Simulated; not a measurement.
# CdF2: further runs on the relaxed cell

Aim: for CdF2, repeat the electronic structure at other levels of theory.

Method: DFT PBE, scalar-relativistic, plane waves, PAW.

1 further run of the same task is left out (set aside as unsound or not needed).

**1. The system as given**

The structure is cubic, space group Fm-3m (No. 225). The conventional cell has a = 5.481 Å, b = 5.481 Å, c = 5.481 Å, α = 90.00°, β = 90.00°, γ = 90.00°. Around Cd (site symmetry m-3m) lie 8 F at 2.37 Å. F (site symmetry -43m) is surrounded by 4 Cd at 2.37 Å.

As a file:

```
CELL_PARAMETERS angstrom
0.00000 2.74074 2.74074
2.74074 0.00000 2.74074
2.74074 2.74074 0.00000
ATOMIC_POSITIONS crystal
Cd 0.00000 0.00000 0.00000
F 0.25000 0.25000 0.25000
F 0.75000 0.75000 0.75000
```

It is the result of an earlier relaxation at this level (volume 13.72 Å³/atom; gap on the mesh: 2.92 eV).

**2. Level of theory: r2SCAN**

The input, input.yaml:

```yaml
crystal:
  lattice:
    - [0.0, 2.7407380299, 2.7407380299]
    - [2.7407380299, 0.0, 2.7407380299]
    - [2.7407380299, 2.7407380299, 0.0]
  atoms:
    - { symbol: Cd, position: [0.0, 0.0, 0.0] }
    - { symbol: F, position: [0.25, 0.25, 0.25] }
    - { symbol: F, position: [0.75, 0.75, 0.75] }
basis:
  ecutwfc: 500
kpoints:
  mp_grid: { grid: [8, 8, 8] }
  band_path:
    path:
      - [[0.0, 0.0, 0.0], [0.5, 0.0, 0.5], [0.625, 0.25, 0.625]]
      - [[0.375, 0.375, 0.75], [0.0, 0.0, 0.0], [0.5, 0.5, 0.5], [0.5, 0.25, 0.75], [0.5, 0.0, 0.5]]
    npoints: 14
hamiltonian:
  xc: r2scan
scf:
  occupations: { method: gaussian, width: 0.02 }
  n_extra_bands: 7
output:
  forces: true
  stress: true
  eigenvalues: true
  populations: true
  dos: { projected: true, de: 0.02, nscf_kmesh: { grid: [12, 12, 12] } }
  bader: true
```

Launch:

```bash
$ dft run input.yaml --threads 1 --pin off --max-ram 2560MiB --backend cpu --events-out ev --progress --plain --runs-dir out
```

Output:

```text
Warning: RAYON_NUM_THREADS=1 ignored (pool sized by the plan → 1); use --threads N
scf.n_extra_bands = 7 over 17 filled bands (N_el = 34.0): the run solves 24 bands
Engine: dft, x86_64-unknown-linux-gnu
Pseudopotentials: kind: paw
Pseudopotential: Cd, paw, valence charge 20, recommended cutoff 500 eV (meta_gga), Cd.paw
Pseudopotential: F, paw, valence charge 7, recommended cutoff 500 eV (meta_gga), F.paw
Functional definition: r2SCAN
  parameter k0 = 0.174
  parameter k1 = 0.065
  parameter a1 = 4.9479
  exchange = r2scan_x(k0 = k0, k1 = k1, a1 = a1)
  correlation = r2scan_c
Crystal: 3 atoms, lattice volume = 41.175 Å³
Basis set: ecut = 500 eV, 1037 PW (Γ), exchange–correlation on 120×120×120 points (64 copies of the dense FFT grid, shifted against one another)
Bands: 24, of which v1, the nominal top of the filled ones, is band 17 counted from 1 (16 counted from 0)
Symmetry: 48 space group operations
Space group: Fm-3m (ITA 225), of the structure as read, at distance tolerance 3.5e-5 Å
k-points: 29 of 512
Non-local potential: Cd, projectors of the file, l = 0: 3, l = 1: 2, l = 2: 2, l = 3: 1
Non-local potential: F, projectors of the file, l = 0: 2, l = 1: 2, l = 2: 1
PAW form: soft (Blöchl's): semilocal exchange-correlation on the pseudo side does not see the compensation charge
PAW frozen core: Cd, regenerated for the run's functional (the file was generated under x = pbe(κ = 0.804, μ = 0.2195149727645171), c = pbe(β = 0.06672455060314922))
PAW frozen core: F, regenerated for the run's functional (the file was generated under x = pbe(κ = 0.804, μ = 0.2195149727645171), c = pbe(β = 0.06672455060314922))
PAW one-centre angular grid: Cd, 590 points (default); XC on 160 Gauss nodes
PAW one-centre angular grid: F, 302 points (default); XC on 160 Gauss nodes
Initial density: superposition of atomic densities (neutral atoms: chi_scale 0, normalization atom), corrected by the library's trained network
Initial wavefunctions: pseudopotential atomic-orbital guess
Functional: x = r2scan, c = r2scan; τ floored in thin density (d = 2e-4 eV/Å³)
SCF iter   1: F=—  HF=-9889.317911 eV  |F-HF|=—  |Δ(HF+E_count)|=         —  Δρ=1.08e-2  dr2=3.87e-2  dr2_τ=7.24e-2  ethr=1.77e-3  ⟨swp⟩=5.2  Hψ=3053  notcnv=0
preconditioner: auto → none  [insulator: Δε(μ)=3.762 eV  Ē_g=20.681 eV  σ=0.020 eV  W_gap=1.00  n_scr=14 (ndim 8)  ℏωp=29.5 eV  f_vac=0.148  D(μ)=0.00/eV (n_scr^D=0)  ε∞_Penn≈3.0]
SCF iter   2: F=—  HF=-9889.344207 eV  |F-HF|=—  |Δ(HF+E_count)|=   2.63e-2  Δρ=6.60e-3  dr2=5.80e-3  dr2_τ=1.85e-3  ethr=1.14e-4  ⟨swp⟩=2.4  Hψ=1456  notcnv=0  defer=64
SCF iter   3: F=—  HF=-9889.343469 eV  |F-HF|=—  |Δ(HF+E_count)|=   7.38e-4  Δρ=2.41e-3  dr2=1.03e-3  dr2_τ=2.63e-4  ethr=1.71e-5  ⟨swp⟩=2.1  Hψ=1128  notcnv=0  defer=64
SCF iter   4: F=—  HF=-9889.343517 eV  |F-HF|=—  |Δ(HF+E_count)|=   4.73e-5  Δρ=7.23e-4  dr2=1.06e-4  dr2_τ=1.35e-5  ethr=3.02e-6  ⟨swp⟩=1.5  Hψ=760  notcnv=0  defer=64
SCF iter   5: F=—  HF=-9889.343512 eV  |F-HF|=—  |Δ(HF+E_count)|=   4.72e-6  Δρ=1.11e-4  dr2=2.89e-6  dr2_τ=5.43e-7  ethr=3.13e-7  ⟨swp⟩=3.0  Hψ=1179  notcnv=0  defer=64
SCF iter   6: F=—  HF=-9889.343482 eV  |F-HF|=—  |Δ(HF+E_count)|=   3.04e-5  Δρ=3.32e-5  dr2=3.73e-7  dr2_τ=2.84e-8  ethr=8.49e-9  ⟨swp⟩=2.3  Hψ=1019  notcnv=0  defer=64
SCF iter   7: F=-9889.343482 eV  HF=-9889.343482 eV  |F-HF|=5.04e-9  |Δ(HF+E_count)|=   2.73e-8  Δρ=5.36e-6  dr2=8.97e-9  dr2_τ=6.41e-10  ethr=2.94e-10  ⟨swp⟩=8.2  Hψ=2832  notcnv=0
SCF 1 converged in 7 iterations: F = -9889.343482 eV  dr2 = 8.97e-9
NSCF: frozen V_eff on 86 k-points
NSCF: frozen V_eff on 72 k-points
SCF converged after 7 iterations
Free energy (F): -9889.343482 eV
Harris-Foulkes:  -9889.343482 eV  (|F-HF|=5.04e-9)
Internal energy: -9889.343482 eV  (E = F + TS)
E sigma→0 (E₀):  -9889.343482 eV
Fermi energy:    6.924622 eV
--- Per-component energies (eV) ---
  E_band       = -544.323970
  E_kinetic    = 920.584458
  E_local      = -4344.612901  (includes V_loc(G=0)·N_el)
  E_nonlocal   = 183.885651
  E_hartree    = 1921.593735
  E_xc         = -325.486072
  E_vxc        = -475.570774  (∫ρ·V_xc dr)
  E_paw        = -4515.523333  (= ΣΔE_a)
  E_vpaw       = -705.529722  (= ΣTr[D̂ρ^β])
  E_aug_tail   = 0.002220  (compensation charges beyond the density's cutoff)
  E_vtau       = 33.733017  (kinetic-family band-sum trace: ∫τ·v_τ [+ j·A + Jᵃ·Aᵃ] dr)
  E_ewald      = -3729.159686
  E_core_change = -0.627554  (= ΣΔE_core)
  E_smearing   = -0.000000  (= −TS)
  E_closure    = -0.000000  (closes the sum)
  Σ components = -9889.343482   (vs F -9889.343482, Δ=0.00e0)
--- Forces (eV/Å), atoms counted from 1 ---
  atom   1  Cd    -0.00000000    -0.00000000    -0.00000000
  atom   2  F      0.00000000     0.00000000     0.00000000
  atom   3  F      0.00000000    -0.00000000    -0.00000000
  max |Σ_I F_I| component: 6.94e-18 eV/Å
--- Stress (GPa, compression-positive) ---
       -5.129104      -0.000000      -0.000000
       -0.000000      -5.129104       0.000000
        0.000000       0.000000      -5.129104
  P = ⅓ Tr σ = -5.1291 GPa (-51.291 kbar)
--- Band table (eV; the first three rows and the last of 29) ---
  k-point 0: bands = ["-95.9331", "-56.1318", "-56.1318", "-56.1318", "-16.5320", "-15.6046", "-0.3876", "-0.3876", "-0.3876", "0.6059", "0.6059", "4.2602", "4.2602", "4.2602", "4.5473", "4.5473", "4.5473", "8.7266", "18.4938", "18.4938", "18.4938", "22.5874", "25.6521", "25.6521"]
  k-point 1: bands = ["-95.9331", "-56.1320", "-56.1318", "-56.1318", "-16.4905", "-15.6410", "-0.3363", "-0.3363", "-0.2429", "0.5925", "0.5925", "3.8172", "4.1437", "4.1437", "4.4873", "4.5799", "4.5799", "9.2641", "17.6717", "18.7174", "18.7174", "23.6958", "25.1972", "25.1972"]
  k-point 2: bands = ["-95.9331", "-56.1326", "-56.1319", "-56.1319", "-16.3775", "-15.7407", "-0.2197", "-0.2197", "0.1411", "0.5830", "0.5830", "3.1612", "3.8754", "3.8754", "4.0420", "4.6307", "4.6307", "10.5135", "16.4014", "19.2995", "19.2995", "24.4618", "24.4618", "24.7901"]
  k-point 28: bands = ["-95.9331", "-56.1330", "-56.1330", "-56.1324", "-16.0316", "-16.0316", "0.1454", "0.4182", "0.4619", "0.5550", "0.5550", "1.8601", "2.6412", "3.7068", "3.7068", "4.6078", "5.1224", "13.6503", "16.8383", "17.3792", "17.3792", "21.9214", "24.7607", "26.9447"]
--- Löwdin populations: 3 sites ---
  site symbol       q [e]
     0     Cd     18.4082
     1      F      7.7321
     2      F      7.7321
  spilling = 0.003756 (of n_electrons = 34.000000)
--- Bader charges: 3 sites ---
  site symbol  charge [e]  shift [e]
     0     Cd      1.5362     0.0022
     1      F     -0.7681     0.0011
     2      F     -0.7681     0.0011
  estimated error of the sums over rays = 5.8e-5 e
```

Wall time 24 s (1 thread of AMD EPYC 7R13 (Zen 3), shared host); peak memory 0.48 GiB.

Site by site:

```csv
atom,Löwdin electrons,Bader charge (e),Bader volume (Å³)
Cd1,18.41,+1.54,14.2
F2,7.73,-0.77,13.4
F3,7.73,-0.77,13.4
```

bands.tsv at the labelled points (eV, zero at the valence-band top; the bands nearest the gap):

```tsv
point	band 14	band 15	band 16	band 17	band 18
Γ	-0.86	-0.57	-0.57	-0.57	3.60
X	-2.70	-0.43	-0.08	-0.08	8.47
U	-2.21	-0.85	-0.30	-0.20	8.42
K	-2.21	-0.85	-0.30	-0.20	8.42
Γ	-0.86	-0.57	-0.57	-0.57	3.60
L	-1.66	-1.66	-0.44	-0.44	7.61
W	-1.42	-1.42	-0.52	0.00	8.53
X	-2.70	-0.43	-0.08	-0.08	8.47
```

Highest filled and lowest empty level along the path:

```
distance (1/Å)  highest filled (eV)  lowest empty (eV)
          0.00                -0.57               3.60
          0.33                -0.46               4.46
          0.66                -0.26               6.22
          0.98                -0.11               8.07
          1.20                -0.09               8.47
          1.32                -0.11               8.48
          1.44                -0.15               8.47
          1.55                -0.20               8.42
          1.81                -0.31               7.83
          2.16                -0.38               6.02
          2.51                -0.50               4.19
          2.84                -0.57               3.65
          3.12                -0.52               4.62
          3.41                -0.47               6.21
          3.69                -0.44               7.53
          3.93                -0.41               7.69
          4.17                -0.25               8.00
          4.40                -0.05               8.39
          4.61                 0.00               8.53
          4.78                -0.02               8.51
          4.94                -0.06               8.49
          5.10                -0.08               8.47
```

Counts of states by energy window (eV from the valence-band top), total and by projection:

```csv
from,to,total,Cd 5s,Cd 4d,F 2p
-5,-4,6.70,0.01,6.27,0.40
-4,-3,0.68,0.10,0.08,0.49
-3,-2,2.65,0.16,0.21,2.22
-2,-1,3.65,0.03,0.24,3.31
-1,0,5.00,0.01,0.51,4.46
0,1,0.02,0.00,0.00,0.02
1,2,0.00,0.00,0.00,0.00
2,3,0.00,0.00,0.00,0.00
3,4,0.01,0.01,0.00,0.00
4,5,0.09,0.07,0.00,0.01
5,6,0.20,0.15,0.00,0.03
6,7,0.36,0.27,0.00,0.06
7,8,0.78,0.61,0.00,0.14
8,9,0.55,0.44,0.00,0.10
```

Below -5 eV lie 15 or so more states.

**3. Band edges anywhere in the zone (r2SCAN)**

The input, input.yaml:

```yaml
crystal:
  lattice:
    - [0.0, 2.7407380299, 2.7407380299]
    - [2.7407380299, 0.0, 2.7407380299]
    - [2.7407380299, 2.7407380299, 0.0]
  atoms:
    - { symbol: Cd, position: [0.0, 0.0, 0.0] }
    - { symbol: F, position: [0.25, 0.25, 0.25] }
    - { symbol: F, position: [0.75, 0.75, 0.75] }
basis:
  ecutwfc: 500
kpoints:
  mp_grid: { grid: [8, 8, 8] }
  band_path: { path: [VBM, CBM], npoints: 2 }
hamiltonian:
  xc: r2scan
scf:
  occupations: { method: gaussian, width: 0.02 }
output:
  forces: false
  stress: false
  eigenvalues: true
checkpoint:
  read: start.run
  write: ck
  compress: false
  write_wavefunctions: false
  write_every: 100000
```

Launch:

```bash
$ dft run input.yaml --threads 1 --pin off --max-ram 2560MiB --backend cpu --events-out ev --progress --plain --runs-dir out
```

Output, shortened:

```text
Warning: RAYON_NUM_THREADS=1 ignored (pool sized by the plan → 1); use --threads N
[...]
[... 4 set-up lines as earlier in the session ...]
[...]
Crystal: 3 atoms, lattice volume = 41.175 Å³
[...]
NSCF: frozen V_eff on 5 k-points
NSCF: frozen V_eff on 5 k-points
NSCF: frozen V_eff on 5 k-points
NSCF: frozen V_eff on 3 k-points
SCF converged after 2 iterations
Free energy (F): -9889.343482 eV
[...]
E sigma→0 (E₀):  -9889.343482 eV
Fermi energy:    6.924683 eV
[...]
--- Band table (eV; the first three rows and the last of 29) ---
  k-point 0: bands = ["-95.9331", "-56.1318", "-56.1318", "-56.1318", "-16.5319", "-15.6045", "-0.3876", "-0.3876", "-0.3876", "0.6059", "0.6059", "4.2603", "4.2603", "4.2603", "4.5474", "4.5474", "4.5474", "8.7266", "18.4938", "18.4938", "18.4938"]
[...]
```

Wall time 6.3 s (1 thread of AMD EPYC 7R13 (Zen 3), shared host); peak memory 0.43 GiB.

start.run is the saved state of the run that this one goes on from.

**4. Eigenvalues a small step from each edge (r2SCAN)**

Changes to input.yaml since step 3:

```diff
@@ -13,3 +13,2 @@
   mp_grid: { grid: [8, 8, 8] }
-  band_path: { path: [VBM, CBM], npoints: 2 }
 hamiltonian:
@@ -22,2 +21,35 @@
   eigenvalues: true
+  eigenstates:
+    kpoints:
+      - [0.25, -0.5, -0.25]
+      - [0.25, -0.49127596, -0.24127596]
+      - [0.25, -0.50872404, -0.25872404]
+      - [0.25872404, -0.5, -0.24127596]
+      - [0.24127596, -0.5, -0.25872404]
+      - [0.25872404, -0.49127596, -0.25]
+      - [0.24127596, -0.50872404, -0.25]
+      - [0.256168828, -0.493831172, -0.237662344]
+      - [0.243831172, -0.506168828, -0.262337656]
+      - [0.256168828, -0.487662344, -0.243831172]
+      - [0.243831172, -0.512337656, -0.256168828]
+      - [0.262337656, -0.493831172, -0.243831172]
+      - [0.237662344, -0.506168828, -0.256168828]
+      - [0.260073654, -0.489926346, -0.239926346]
+      - [0.239926346, -0.510073654, -0.260073654]
+      - [0.0, 0.0, 0.0]
+      - [0.0, 0.00872404, 0.00872404]
+      - [0.0, -0.00872404, -0.00872404]
+      - [0.00872404, 0.0, 0.00872404]
+      - [-0.00872404, 0.0, -0.00872404]
+      - [0.00872404, 0.00872404, 0.0]
+      - [-0.00872404, -0.00872404, 0.0]
+      - [0.006168828, 0.006168828, 0.012337656]
+      - [-0.006168828, -0.006168828, -0.012337656]
+      - [0.006168828, 0.012337656, 0.006168828]
+      - [-0.006168828, -0.012337656, -0.006168828]
+      - [0.012337656, 0.006168828, 0.006168828]
+      - [-0.012337656, -0.006168828, -0.006168828]
+      - [0.010073654, 0.010073654, 0.010073654]
+      - [-0.010073654, -0.010073654, -0.010073654]
+    e_range: [-5.104057, 5.104057]
 checkpoint:
```

Launch:

```bash
$ dft run input.yaml --threads 1 --pin off --max-ram 2560MiB --backend cpu --events-out ev --progress --plain --runs-dir out
```

Output:

```text
Warning: RAYON_NUM_THREADS=1 ignored (pool sized by the plan → 1); use --threads N
[... 10 set-up lines as earlier in the session ...]
Crystal: 3 atoms, lattice volume = 41.175 Å³
Basis set: ecut = 500 eV, 1037 PW (Γ), exchange–correlation on 120×120×120 points (64 copies of the dense FFT grid, shifted against one another)
Bands: 21, of which v1, the nominal top of the filled ones, is band 17 counted from 1 (16 counted from 0)
[... 2 set-up lines as earlier in the session ...]
k-points: 29 of 512
[... 7 set-up lines as earlier in the session ...]
Initial density: read from a saved state, or passed on in memory by an earlier SCF of this step, an earlier step, the calling program or the single point that the run made first
Stability of the state it starts from, as read at its close in the unpolarized treatment: not read negative (Ritz values of 1 − χ₀K, real part plus size of imaginary part, from 0.83 to 1.1, by its mixing steps under the symmetry group of the SCF that read it)
[... 2 set-up lines as earlier in the session ...]
iter 1 solved again at ethr=1.66e-8 eV; its pass at ethr=3.10e-3 eV (dr2=5.64e-6 eV) is discarded
SCF iter   1: F=—  HF=-9889.343482 eV  |F-HF|=—  |Δ(HF+E_count)|=         —  Δρ=5.33e-6  dr2=8.80e-9  dr2_τ=6.32e-10  ethr=1.66e-8  ⟨swp⟩=3.0  Hψ=4218  notcnv=0
preconditioner: auto → none  [insulator: Δε(μ)=3.604 eV  Ē_g=17.177 eV  σ=0.020 eV  W_gap=1.00  n_scr=14 (ndim 8)  ℏωp=29.5 eV  f_vac=0.148  D(μ)=0.00/eV (n_scr^D=0)  ε∞_Penn≈4.0]
SCF iter   2: F=-9889.343482 eV  HF=-9889.343482 eV  |F-HF|=7.59e-10  |Δ(HF+E_count)|=   6.06e-9  Δρ=2.95e-6  dr2=1.48e-9  dr2_τ=4.18e-10  ethr=2.59e-11  ⟨swp⟩=3.9  Hψ=1675  notcnv=0
SCF 1 converged in 2 iterations: F = -9889.343482 eV  dr2 = 1.48e-9
NSCF: frozen V_eff on 30 k-points
SCF converged after 2 iterations
Free energy (F): -9889.343482 eV
Harris-Foulkes:  -9889.343482 eV  (|F-HF|=7.59e-10)
Internal energy: -9889.343482 eV  (E = F + TS)
E sigma→0 (E₀):  -9889.343482 eV
Fermi energy:    6.924683 eV
--- Per-component energies (eV) ---
  E_band       = -544.322442
  E_kinetic    = 920.583682
  E_local      = -4344.609364  (includes V_loc(G=0)·N_el)
  E_nonlocal   = 183.884557
  E_hartree    = 1921.591447
  E_xc         = -325.486094
  E_vxc        = -475.570771  (∫ρ·V_xc dr)
  E_paw        = -4515.522689  (= ΣΔE_a)
  E_vpaw       = -705.529247  (= ΣTr[D̂ρ^β])
  E_aug_tail   = 0.002220  (compensation charges beyond the density's cutoff)
  E_vtau       = 33.732988  (kinetic-family band-sum trace: ∫τ·v_τ [+ j·A + Jᵃ·Aᵃ] dr)
  E_ewald      = -3729.159686
  E_core_change = -0.627554  (= ΣΔE_core)
  E_smearing   = -0.000000  (= −TS)
  E_closure    = -0.000000  (closes the sum)
  Σ components = -9889.343482   (vs F -9889.343482, Δ=0.00e0)
--- Band table (eV; the first three rows and the last of 29) ---
  k-point 0: bands = ["-95.9331", "-56.1318", "-56.1318", "-56.1318", "-16.5319", "-15.6045", "-0.3876", "-0.3876", "-0.3876", "0.6059", "0.6059", "4.2603", "4.2603", "4.2603", "4.5474", "4.5474", "4.5474", "8.7266", "18.4938", "18.4938", "18.4938"]
  k-point 1: bands = ["-95.9331", "-56.1320", "-56.1318", "-56.1318", "-16.4904", "-15.6409", "-0.3363", "-0.3363", "-0.2429", "0.5924", "0.5924", "3.8173", "4.1438", "4.1438", "4.4873", "4.5800", "4.5800", "9.2641", "17.6717", "18.7174", "18.7174"]
  k-point 2: bands = ["-95.9331", "-56.1327", "-56.1319", "-56.1319", "-16.3774", "-15.7405", "-0.2196", "-0.2196", "0.1411", "0.5830", "0.5830", "3.1613", "3.8755", "3.8755", "4.0421", "4.6308", "4.6308", "10.5135", "16.4014", "19.2995", "19.2995"]
  k-point 28: bands = ["-95.9331", "-56.1330", "-56.1330", "-56.1324", "-16.0315", "-16.0315", "0.1454", "0.4182", "0.4619", "0.5550", "0.5550", "1.8602", "2.6413", "3.7069", "3.7069", "4.6079", "5.1226", "13.6503", "16.8383", "17.3792", "17.3792"]
```

It took 3.5 s on 1 thread of AMD EPYC 7R13 (Zen 3), shared host; peak memory 0.42 GiB.

The search puts the valence top at k = (0.250, -0.500, -0.250) and the conduction bottom at (0.000, 0.000, 0.000), 3.60 eV apart.

Curvature masses (electron masses; step 0.02 1/Å; n/a where the band is flat or the point is no extremum):

```csv
carrier,band,x,y,z,[110],[101],[011],[111]
hole,17,2.04,7.16,2.04,3.18,2.04,3.18,2.68
electron,18,0.41,0.41,0.41,0.41,0.41,0.41,0.41
```

(Continued in part 2 of 3.)
